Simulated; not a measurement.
# N (+3) (triplet): energies up the ladder

The task, for N (+3) (triplet): energies up the ladder. Charge +3. Spin multiplicity 3.

Computed with an electronic-structure code (the levels named in each step, unless a step's input says otherwise).

**What is known from experiment.**

The values refer to the free gas-phase ion. In the ultraviolet emission of the nebula around the symbiotic star RR Telescopii, the intercombination line $2s^2\,{}^1S_0$–$2s2p\,{}^3P_1$ has a vacuum wavelength of $1486.502 \pm 0.03$ Å [1]. Experimental ionisation energies quoted from earlier work are $5.69420$ Ry for the $^1S$ ground state and $5.08200$ Ry for metastable $2s2p\,{}^3P^o$ [3]; their difference, about $8.3$ eV, agrees with the line. Spin-orbit coupling places $^3P_1$ roughly $0.01$ eV below the weighted mean of its term, which matters when the line is compared with a calculation without fine structure.

Valence photoionization of an ion beam shows $2s2p\,{}^3P^o \rightarrow 2p5p\,{}^3D$ peaks at $69.804$ and $69.822$ eV, the latter combining several fine-structure transitions, and a $^3P_2^o \rightarrow {}^3P_1$ peak at $69.986$ eV, each $\pm 0.01$ eV [2]. The assignments rest on calculated energies shifted down by about $0.3$ eV to match experiment [2].

K-shell photoionization of an ion beam with synchrotron radiation places the ground-state $1s \rightarrow 2p$ resonance, to $1s2s^22p\,{}^1P^o$, at $414.033 \pm 0.03$ eV [3]. From metastable $^3P^o$, the resonances to $1s2s2p^2\,[^4P]\,{}^3P$ and $[^2D]\,{}^3D$ lie at $412.396$ and $412.494$ eV, with the same uncertainty, which is that of the calibrated photon energy [3]. The ground-state $1s \rightarrow 3p$ resonance lies at $460.280 \pm 0.04$ eV; limited data there prevented extraction of a reliable Auger width [3].

Sources

[1] "Forbidden and intercombination lines of RR Telescopii: wavelength measurements and energy levels" (2011, arXiv:1102.3101)
[2] "State-resolved valence shell photoionization of Be-like ions: experiment and theory" (2012, arXiv:1203.6533)
[3] "{\it K}-Shell Photoionization of Be-like and Li-like Ions of Atomic Nitrogen: Experiment and Theory" (2013, arXiv:1308.6795)

This is context; the session makes no direct comparison.

## (1) The system as given

As a file:

```xyz
1

N     0.0000    0.0000    0.0000
```

## (2) Single point, PBE0/def2-TZVPP

Contents of input.yaml:

```yaml
crystal:
  periodic: [false, false, false]
  atoms:
    - { symbol: "N", position_ang: [0.0, 0.0, 0.0] }
magnetization:
  spin_polarized: true
  initial_magnetization: 2
total_charge: 3
basis:
  gaussian: { orbitals: def2-TZVPP }
hamiltonian:
  xc: pbe0
```

Command:

```console
dft run input.yaml --threads 1 --pin off --max-ram 2560MiB --backend cpu --events-out ev --progress --plain --runs-dir out
```

The log of the run:

```text
Warning: RAYON_NUM_THREADS=1 ignored (pool sized by the plan → 1); use --threads N
Engine: dft, x86_64-unknown-linux-gnu
Functional definition: PBE0
  parameter a = 0.25
  parameter kappa = 0.804
  parameter beta = 0.06672455060314922
  exchange = (1 - a)*pbe_x(kappa = kappa, mu = beta*pi^2/3) + a*exact_x
  correlation = pbe_c(beta = beta)
155 factors; their error is unknown
mean field evaluation 1: about -1384.4614 eV, gradient 5.3e0 eV
mean field evaluation 2: about -1384.4943 eV, gradient 4.2e-1 eV
mean field evaluation 4: about -1384.4896 eV, gradient 7.1e-2 eV
mean field evaluation 8: about -1384.4896 eV, gradient 1.2e-5 eV
mean field -1384.48958025 eV, -50.8790536336 hartree, gradient 1.2e-5 eV, S^2 2.000004; 0 other end points of the search recorded, 0 dependent functions left out
reference -1384.48958400 eV, -50.8790537713 hartree; 3, 1 occupied and 28, 30 virtual orbitals, 155 factors
Total energy: -1384.48958400 eV, -50.8790537713 hartree
```

Run time: 1 s. Hardware: 1 thread of Intel Xeon 6975P-C (Granite Rapids), shared host; peak memory 0.083 GiB.

## (3) Single point, PBE/def2-TZVPP

Edit input.yaml of step 2 so:

```diff
@@ -11,2 +11,2 @@
 hamiltonian:
-  xc: pbe0
+  xc: pbe
```

Command:

```console
dft run input.yaml --threads 1 --pin off --max-ram 2560MiB --backend cpu --events-out ev --progress --plain --runs-dir out
```

The log of the run:

```text
Warning: RAYON_NUM_THREADS=1 ignored (pool sized by the plan → 1); use --threads N
[... 1 set-up line as earlier in the session ...]
Functional definition: PBE
[... 2 set-up lines as earlier in the session ...]
  exchange = pbe_x(kappa = kappa, mu = beta*pi^2/3)
[... 1 set-up line as earlier in the session ...]
155 factors; their error is unknown
mean field evaluation 1: about -1383.9732 eV, gradient 7.2e0 eV
mean field evaluation 2: about -1384.0817 eV, gradient 1.1e0 eV
mean field evaluation 4: about -1384.0756 eV, gradient 8.9e-2 eV
mean field evaluation 8: about -1384.0756 eV, gradient 1.7e-6 eV
mean field evaluation 16: about -1384.0756 eV, gradient 1.4e-5 eV
mean field -1384.07560350 eV, -50.8638402683 hartree, gradient 1.8e-6 eV, S^2 2.000003; 2 other end points of the search recorded, 0 dependent functions left out
reference -1384.07560911 eV, -50.8638404747 hartree; 3, 1 occupied and 28, 30 virtual orbitals, 155 factors
Total energy: -1384.07560911 eV, -50.8638404747 hartree
```

Wall time 0.2 s (1 thread of Intel Xeon 6975P-C (Granite Rapids), shared host); peak memory 0.085 GiB.

## (4) Single point, r2SCAN/def2-TZVPP

Edit input.yaml of step 3 so:

```diff
@@ -11,2 +11,2 @@
 hamiltonian:
-  xc: pbe
+  xc: r2scan
```

Command:

```console
dft run input.yaml --threads 1 --pin off --max-ram 2560MiB --backend cpu --events-out ev --progress --plain --runs-dir out
```

The log of the run:

```text
Warning: RAYON_NUM_THREADS=1 ignored (pool sized by the plan → 1); use --threads N
[... 1 set-up line as earlier in the session ...]
Functional definition: r2SCAN
  parameter k0 = 0.174
  parameter k1 = 0.065
  parameter a1 = 4.9479
  exchange = r2scan_x(k0 = k0, k1 = k1, a1 = a1)
  correlation = r2scan_c
155 factors; their error is unknown
mean field evaluation 1: about -1385.5676 eV, gradient 6.1e0 eV
mean field evaluation 2: about -1385.6168 eV, gradient 5.2e-1 eV
mean field evaluation 4: about -1385.6093 eV, gradient 1.2e-1 eV
mean field evaluation 8: about -1385.6093 eV, gradient 2.9e-5 eV
mean field -1385.60932388 eV, -50.9202034530 hartree, gradient 2.9e-5 eV, S^2 2.000010; 0 other end points of the search recorded, 0 dependent functions left out
reference -1385.60932481 eV, -50.9202034869 hartree; 3, 1 occupied and 28, 30 virtual orbitals, 155 factors
Total energy: -1385.60932481 eV, -50.9202034869 hartree
```

Run time: 0.23 s. Hardware: 1 thread of Intel Xeon 6975P-C (Granite Rapids), shared host; peak memory 0.092 GiB.

## (5) Single point, B3LYP/def2-TZVPP

Edit input.yaml of step 4 so:

```diff
@@ -11,2 +11,2 @@
 hamiltonian:
-  xc: r2scan
+  xc: { name: B3LYP }
```

Command:

```console
dft run input.yaml --threads 1 --pin off --max-ram 2560MiB --backend cpu --events-out ev --progress --plain --runs-dir out
```

The log of the run:

```text
Warning: RAYON_NUM_THREADS=1 ignored (pool sized by the plan → 1); use --threads N
[... 1 set-up line as earlier in the session ...]
Functional definition: B3LYP
  parameter a0 = 0.2
  parameter ax = 0.72
  parameter ac = 0.81
  exchange = (1 - a0 - ax)*slater_x + ax*b88_x + a0*exact_x
  correlation = (1 - ac)*vwn_rpa_c + ac*lyp_c
155 factors; their error is unknown
mean field evaluation 1: about -1385.6358 eV, gradient 5.8e0 eV
mean field evaluation 2: about -1385.6836 eV, gradient 5.4e-1 eV
mean field evaluation 4: about -1385.6787 eV, gradient 7.5e-2 eV
mean field evaluation 8: about -1385.6788 eV, gradient 1.4e-5 eV
mean field -1385.67875822 eV, -50.9227551177 hartree, gradient 1.3e-5 eV, S^2 2.000004; 0 other end points of the search recorded, 0 dependent functions left out
reference -1385.67881693 eV, -50.9227572752 hartree; 3, 1 occupied and 28, 30 virtual orbitals, 155 factors
Total energy: -1385.67881693 eV, -50.9227572752 hartree
```

It took 0.13 s on 1 thread of Intel Xeon 6975P-C (Granite Rapids), shared host; peak memory 0.085 GiB.

## (6) Single point, wB97M-V/def2-TZVPP

Edit input.yaml of step 5 so:

```diff
@@ -11,2 +11,2 @@
 hamiltonian:
-  xc: { name: B3LYP }
+  xc: { name: wB97M-V }
```

Command:

```console
dft run input.yaml --threads 1 --pin off --max-ram 2560MiB --backend cpu --events-out ev --progress --plain --runs-dir out
```

The log of the run:

```text
Warning: RAYON_NUM_THREADS=1 ignored (pool sized by the plan → 1); use --threads N
[... 1 set-up line as earlier in the session ...]
Functional definition: wB97M-V
  parameter omega = 0.3/bohr
  parameter cx = 0.15
  parameter cx01 = 1.007
  parameter cx10 = 0.259
  parameter css00 = 0.443
  parameter css04 = -1.437
  parameter css10 = -4.535
  parameter css20 = -3.390
  parameter css43 = 4.278
  parameter cos00 = 1.000
  parameter cos10 = 1.358
  parameter cos20 = 2.924
  parameter cos21 = -8.812
  parameter cos60 = -1.390
  parameter cos61 = 9.142
  parameter b = 6.0
  parameter c = 0.01
  gx(w, u) = 1 - cx + cx01*u + cx10*w
  gss(w, u) = css00 + css04*u^4 + css10*w + css20*w^2 + css43*w^4*u^3
  gos(w, u) = cos00 + cos10*w + (cos20 + cos21*u)*w^2 + (cos60 + cos61*u)*w^6
  exchange = spin_sum(e_x_unif_sr(omega)*gx(b97_w, b97_u_x)) + cx*exact_x_sr(omega) + exact_x_lr(omega)
  correlation = spin_sum(e_c_pw_mod_same_spin*gss(b97_w, b97_u_same))
      + integral(e_c_pw_mod_opposite_spin*gos(b97_w_opposite, b97_u_opposite)) + vv10(b, c)
155 factors; their error is unknown
30 factors; integrals over basis functions are off by at most 1.2e-4 eV
mean field evaluation 1: about -1386.0347 eV, gradient 4.7e0 eV
mean field evaluation 2: about -1386.0589 eV, gradient 3.4e-1 eV
mean field evaluation 4: about -1386.0539 eV, gradient 8.4e-2 eV
mean field evaluation 8: about -1386.0539 eV, gradient 2.9e-5 eV
mean field -1386.05388618 eV, -50.9365408161 hartree, gradient 2.9e-5 eV, S^2 2.000003; 0 other end points of the search recorded, 0 dependent functions left out
reference -1386.05389243 eV, -50.9365410457 hartree; 3, 1 occupied and 28, 30 virtual orbitals, 155 factors
Total energy: -1386.05389243 eV, -50.9365410457 hartree
```

Run time: 0.26 s. Hardware: 1 thread of Intel Xeon 6975P-C (Granite Rapids), shared host; peak memory 0.1 GiB.

## (7) Single point, B2PLYP/def2-TZVPP

Edit input.yaml of step 6 so:

```diff
@@ -11,2 +11,2 @@
 hamiltonian:
-  xc: { name: wB97M-V }
+  xc: { name: B2PLYP }
```

Command:

```console
dft run input.yaml --threads 1 --pin off --max-ram 2560MiB --backend cpu --events-out ev --progress --plain --runs-dir out
```

The log of the run:

```text
Warning: RAYON_NUM_THREADS=1 ignored (pool sized by the plan → 1); use --threads N
[... 1 set-up line as earlier in the session ...]
Functional definition: B2PLYP
  parameter a = 0.53
  parameter c = 0.27
  exchange = (1 - a)*b88_x + a*exact_x
  correlation = (1 - c)*lyp_c + c*(mp2_os + mp2_ss)
191 factors; integrals over basis functions are off by at most 9.5e-5 eV
mean field evaluation 1: about -1385.2379 eV, gradient 5.4e0 eV
mean field evaluation 2: about -1385.2369 eV, gradient 5.4e0 eV
mean field evaluation 4: about -1385.2974 eV, gradient 3.1e-2 eV
mean field evaluation 8: about -1385.2974 eV, gradient 2.1e-4 eV
mean field -1385.29738223 eV, -50.9087398087 hartree, gradient 4.1e-6 eV, S^2 2.000006; 0 other end points of the search recorded, 0 dependent functions left out
1 core orbitals not correlated: weight in the atoms' cores, before any rotation towards them, 1.000 or more for the frozen orbitals, at most 0.000 for the correlated occupied ones
reference -1385.29742030 eV, -50.9087412076 hartree; 2, 0 occupied and 28, 30 virtual orbitals, 191 factors
second order -0.10481283 eV of doubles, -0.00000000 eV of singles
Total energy: -1385.32571976 eV, -50.9097811937 hartree
```

It took 0.14 s on 1 thread of Intel Xeon 6975P-C (Granite Rapids), shared host; peak memory 0.088 GiB.

## (8) Single point, LDA/def2-TZVPP

Edit input.yaml of step 7 so:

```diff
@@ -11,2 +11,2 @@
 hamiltonian:
-  xc: { name: B2PLYP }
+  xc: lda
```

Command:

```console
dft run input.yaml --threads 1 --pin off --max-ram 2560MiB --backend cpu --events-out ev --progress --plain --runs-dir out
```

The log of the run:

```text
Warning: RAYON_NUM_THREADS=1 ignored (pool sized by the plan → 1); use --threads N
[... 1 set-up line as earlier in the session ...]
Functional definition: SPW92
  exchange = slater_x
  correlation = pw_c
155 factors; their error is unknown
mean field evaluation 1: about -1372.6898 eV, gradient 7.0e0 eV
mean field evaluation 2: about -1372.8117 eV, gradient 1.1e0 eV
mean field evaluation 4: about -1372.8060 eV, gradient 9.5e-2 eV
mean field evaluation 8: about -1372.8061 eV, gradient 1.8e-5 eV
mean field evaluation 16: about -1372.8230 eV, gradient 1.7e0 eV
mean field -1372.80605078 eV, -50.4496918447 hartree, gradient 1.8e-5 eV, S^2 2.000004; 1 other end points of the search recorded, 0 dependent functions left out
reference -1372.80605489 eV, -50.4496919959 hartree; 3, 1 occupied and 28, 30 virtual orbitals, 155 factors
Total energy: -1372.80605489 eV, -50.4496919959 hartree
```

It took 0.08 s on 1 thread of Intel Xeon 6975P-C (Granite Rapids), shared host; peak memory 0.082 GiB.

## (9) Single point, PBE0/def2-SVP

Edit input.yaml of step 8 so:

```diff
@@ -9,4 +9,4 @@
 basis:
-  gaussian: { orbitals: def2-TZVPP }
+  gaussian: { orbitals: def2-SVP }
 hamiltonian:
-  xc: lda
+  xc: pbe0
```

Command:

```console
dft run input.yaml --threads 1 --pin off --max-ram 2560MiB --backend cpu --events-out ev --progress --plain --runs-dir out
```

The log of the run:

```text
Warning: RAYON_NUM_THREADS=1 ignored (pool sized by the plan → 1); use --threads N
[... 7 set-up lines as earlier in the session ...]
70 factors; integrals over basis functions are off by at most 1.4e-4 eV
mean field evaluation 1: about -1382.7910 eV, gradient 2.6e0 eV
mean field evaluation 2: about -1382.8062 eV, gradient 1.6e-1 eV
mean field evaluation 4: about -1382.8020 eV, gradient 1.6e-1 eV
mean field evaluation 8: about -1382.8021 eV, gradient 5.2e-5 eV
mean field -1382.80207918 eV, -50.8170391131 hartree, gradient 5.2e-5 eV, S^2 2.000001; 0 other end points of the search recorded, 0 dependent functions left out
reference -1382.80208601 eV, -50.8170393638 hartree; 3, 1 occupied and 11, 13 virtual orbitals, 70 factors
Total energy: -1382.80208601 eV, -50.8170393638 hartree
```

Wall time 0.07 s (1 thread of Intel Xeon 6975P-C (Granite Rapids), shared host); peak memory 0.082 GiB.

## (10) Single point, PBE/def2-SVP

Edit input.yaml of step 9 so:

```diff
@@ -11,2 +11,2 @@
 hamiltonian:
-  xc: pbe0
+  xc: pbe
```

Command:

```console
dft run input.yaml --threads 1 --pin off --max-ram 2560MiB --backend cpu --events-out ev --progress --plain --runs-dir out
```

The log of the run:

```text
Warning: RAYON_NUM_THREADS=1 ignored (pool sized by the plan → 1); use --threads N
[... 6 set-up lines as earlier in the session ...]
70 factors; integrals over basis functions are off by at most 1.4e-4 eV
mean field evaluation 1: about -1382.3395 eV, gradient 3.5e0 eV
mean field evaluation 2: about -1382.3863 eV, gradient 2.0e-1 eV
mean field evaluation 4: about -1382.3778 eV, gradient 1.6e-1 eV
mean field evaluation 8: about -1382.3779 eV, gradient 2.6e-6 eV
mean field evaluation 16: about -1382.3779 eV, gradient 1.3e-5 eV
mean field evaluation 32: about -1382.3779 eV, gradient 8.9e-7 eV
mean field -1382.37788951 eV, -50.8014504301 hartree, gradient 3.4e-5 eV, S^2 2.000001; 5 other end points of the search recorded, 0 dependent functions left out
reference -1382.37789863 eV, -50.8014507653 hartree; 3, 1 occupied and 11, 13 virtual orbitals, 70 factors
Total energy: -1382.37789863 eV, -50.8014507653 hartree
```

Run time: 0.16 s. Hardware: 1 thread of Intel Xeon 6975P-C (Granite Rapids), shared host; peak memory 0.081 GiB.

## (11) Single point, CCSD(T)/def2-TZVPP

Edit input.yaml of step 10 so:

```diff
@@ -9,4 +9,6 @@
 basis:
-  gaussian: { orbitals: def2-SVP }
-hamiltonian:
-  xc: pbe
+  gaussian: { orbitals: def2-TZVPP }
+correlation:
+  method: ccsd_t
+scf:
+  omitted_lower_state_checks: [cluster_reference]
```

Command:

```console
dft run input.yaml --threads 1 --pin off --max-ram 2560MiB --backend cpu --events-out ev --progress --plain --runs-dir out
```

The log of the run:

```text
Warning: RAYON_NUM_THREADS=1 ignored (pool sized by the plan → 1); use --threads N
[... 1 set-up line as earlier in the session ...]
Functional definition: HF
  exchange = exact_x
  correlation = 0
these checks for a lower state are left out or cut short: cluster_reference
191 factors; integrals over basis functions are off by at most 9.5e-5 eV
mean field evaluation 1: about -1383.5167 eV, gradient 8.8e0 eV
mean field evaluation 2: about -1383.5174 eV, gradient 8.8e0 eV
mean field evaluation 4: about -1383.8360 eV, gradient 6.2e-2 eV
mean field evaluation 8: about -1383.8359 eV, gradient 7.0e-5 eV
mean field evaluation 16: about -1383.8359 eV, gradient 1.8e-7 eV
mean field -1383.83590712 eV, -50.8550315891 hartree, gradient 4.7e-7 eV, S^2 2.000010; 3 other end points of the search recorded, 0 dependent functions left out
1 core orbitals not correlated: weight in the atoms' cores, before any rotation towards them, 1.000 or more for the frozen orbitals, at most 0.000 for the correlated occupied ones
reference -1383.83590712 eV, -50.8550315891 hartree; 2, 0 occupied and 28, 30 virtual orbitals, 191 factors
second order -0.08880673 eV of doubles, -0.00000000 eV of singles
cycle   1  -0.11274104 eV  change   -2.4e-2 eV  update   8.0e-3
cycle   2  -0.12397448 eV  change   -1.1e-2 eV  update   2.9e-3
cycle   3  -0.12399195 eV  change   -1.7e-5 eV  update   2.8e-4
cycle   4  -0.12398992 eV  change    2.0e-6 eV  update   1.4e-5
cycle   5  -0.12398947 eV  change    4.5e-7 eV  update   5.9e-7
perturbative correction 0.00000000 eV, 0.0000000000 hartree
Total energy: -1383.95989659 eV, -50.8595881179 hartree
Checks for a lower state left out: cluster_reference
```

It took 0.13 s on 1 thread of Intel Xeon 6975P-C (Granite Rapids), shared host; peak memory 0.093 GiB.

## (12) Single point, CCSD(T)/def2-QZVPP

Edit input.yaml of step 11 so:

```diff
@@ -9,3 +9,3 @@
 basis:
-  gaussian: { orbitals: def2-TZVPP }
+  gaussian: { orbitals: def2-QZVPP.json }
 correlation:
```

Command:

```console
dft run input.yaml --threads 1 --pin off --max-ram 2560MiB --backend cpu --events-out ev --progress --plain --runs-dir out
```

The log of the run:

```text
Warning: RAYON_NUM_THREADS=1 ignored (pool sized by the plan → 1); use --threads N
[... 4 set-up lines as earlier in the session ...]
these checks for a lower state are left out or cut short: cluster_reference
352 factors; integrals over basis functions are off by at most 2.0e-4 eV
mean field evaluation 1: about -1383.5587 eV, gradient 9.0e0 eV
mean field evaluation 2: about -1383.5601 eV, gradient 9.0e0 eV
mean field evaluation 4: about -1383.8819 eV, gradient 6.7e-2 eV
mean field evaluation 8: about -1383.8817 eV, gradient 2.3e-4 eV
mean field evaluation 16: about -1383.8817 eV, gradient 3.5e-7 eV
mean field -1383.88171104 eV, -50.8567148522 hartree, gradient 7.0e-7 eV, S^2 2.000012; 3 other end points of the search recorded, 0 dependent functions left out
1 core orbitals not correlated: weight in the atoms' cores, before any rotation towards them, 1.000 or more for the frozen orbitals, at most 0.000 for the correlated occupied ones
reference -1383.88171104 eV, -50.8567148522 hartree; 2, 0 occupied and 54, 56 virtual orbitals, 352 factors
second order -0.10604716 eV of doubles, -0.00000000 eV of singles
cycle   1  -0.13169572 eV  change   -2.6e-2 eV  update   8.0e-3
cycle   2  -0.14322437 eV  change   -1.2e-2 eV  update   2.9e-3
cycle   3  -0.14320932 eV  change    1.5e-5 eV  update   2.9e-4
cycle   4  -0.14321010 eV  change   -7.8e-7 eV  update   2.4e-5
cycle   5  -0.14320938 eV  change    7.2e-7 eV  update   1.8e-6
perturbative correction 0.00000000 eV, 0.0000000000 hartree
Total energy: -1384.02492043 eV, -50.8619776999 hartree
Checks for a lower state left out: cluster_reference
```

Run time: 0.38 s. Hardware: 1 thread of Intel Xeon 6975P-C (Granite Rapids), shared host; peak memory 0.16 GiB.

## (13) Extrapolation to the basis-set limit

CCSD(T)/CBS estimate, frozen core: CCSD(T) correlation extrapolated, from def2-TZVPP and def2-QZVPP: mean field -1383.8880 eV, total -1384.0455 eV. The exponents are 7.88 (mean field) and 2.97 (correlation).

## (14) Total energies

| level | energy (eV) | CPU time |
| --- | --- | --- |
| PBE0/def2-TZVPP | -1384.4896 | 1 s |
| PBE/def2-TZVPP | -1384.0756 | 0.2 s |
| r2SCAN/def2-TZVPP | -1385.6093 | 0.23 s |
| B3LYP/def2-TZVPP | -1385.6788 | 0.13 s |
| wB97M-V/def2-TZVPP | -1386.0539 | 0.26 s |
| B2PLYP/def2-TZVPP | -1385.3257 | 0.14 s |
| LDA/def2-TZVPP | -1372.8061 | 0.08 s |
| PBE0/def2-SVP | -1382.8021 | 0.07 s |
| PBE/def2-SVP | -1382.3779 | 0.16 s |
| CCSD(T)/def2-TZVPP | -1383.9599 | 0.13 s |
| CCSD(T)/def2-QZVPP | -1384.0249 | 0.38 s |
| CCSD(T)/CBS | -1384.0455 | - |

## (15) What came out

| quantity | value |
| --- | --- |
| energy at CCSD(T)/CBS | -1384.045 eV |

These totals serve in differences with atoms or fragments at the same level; alone they don't rank the methods.
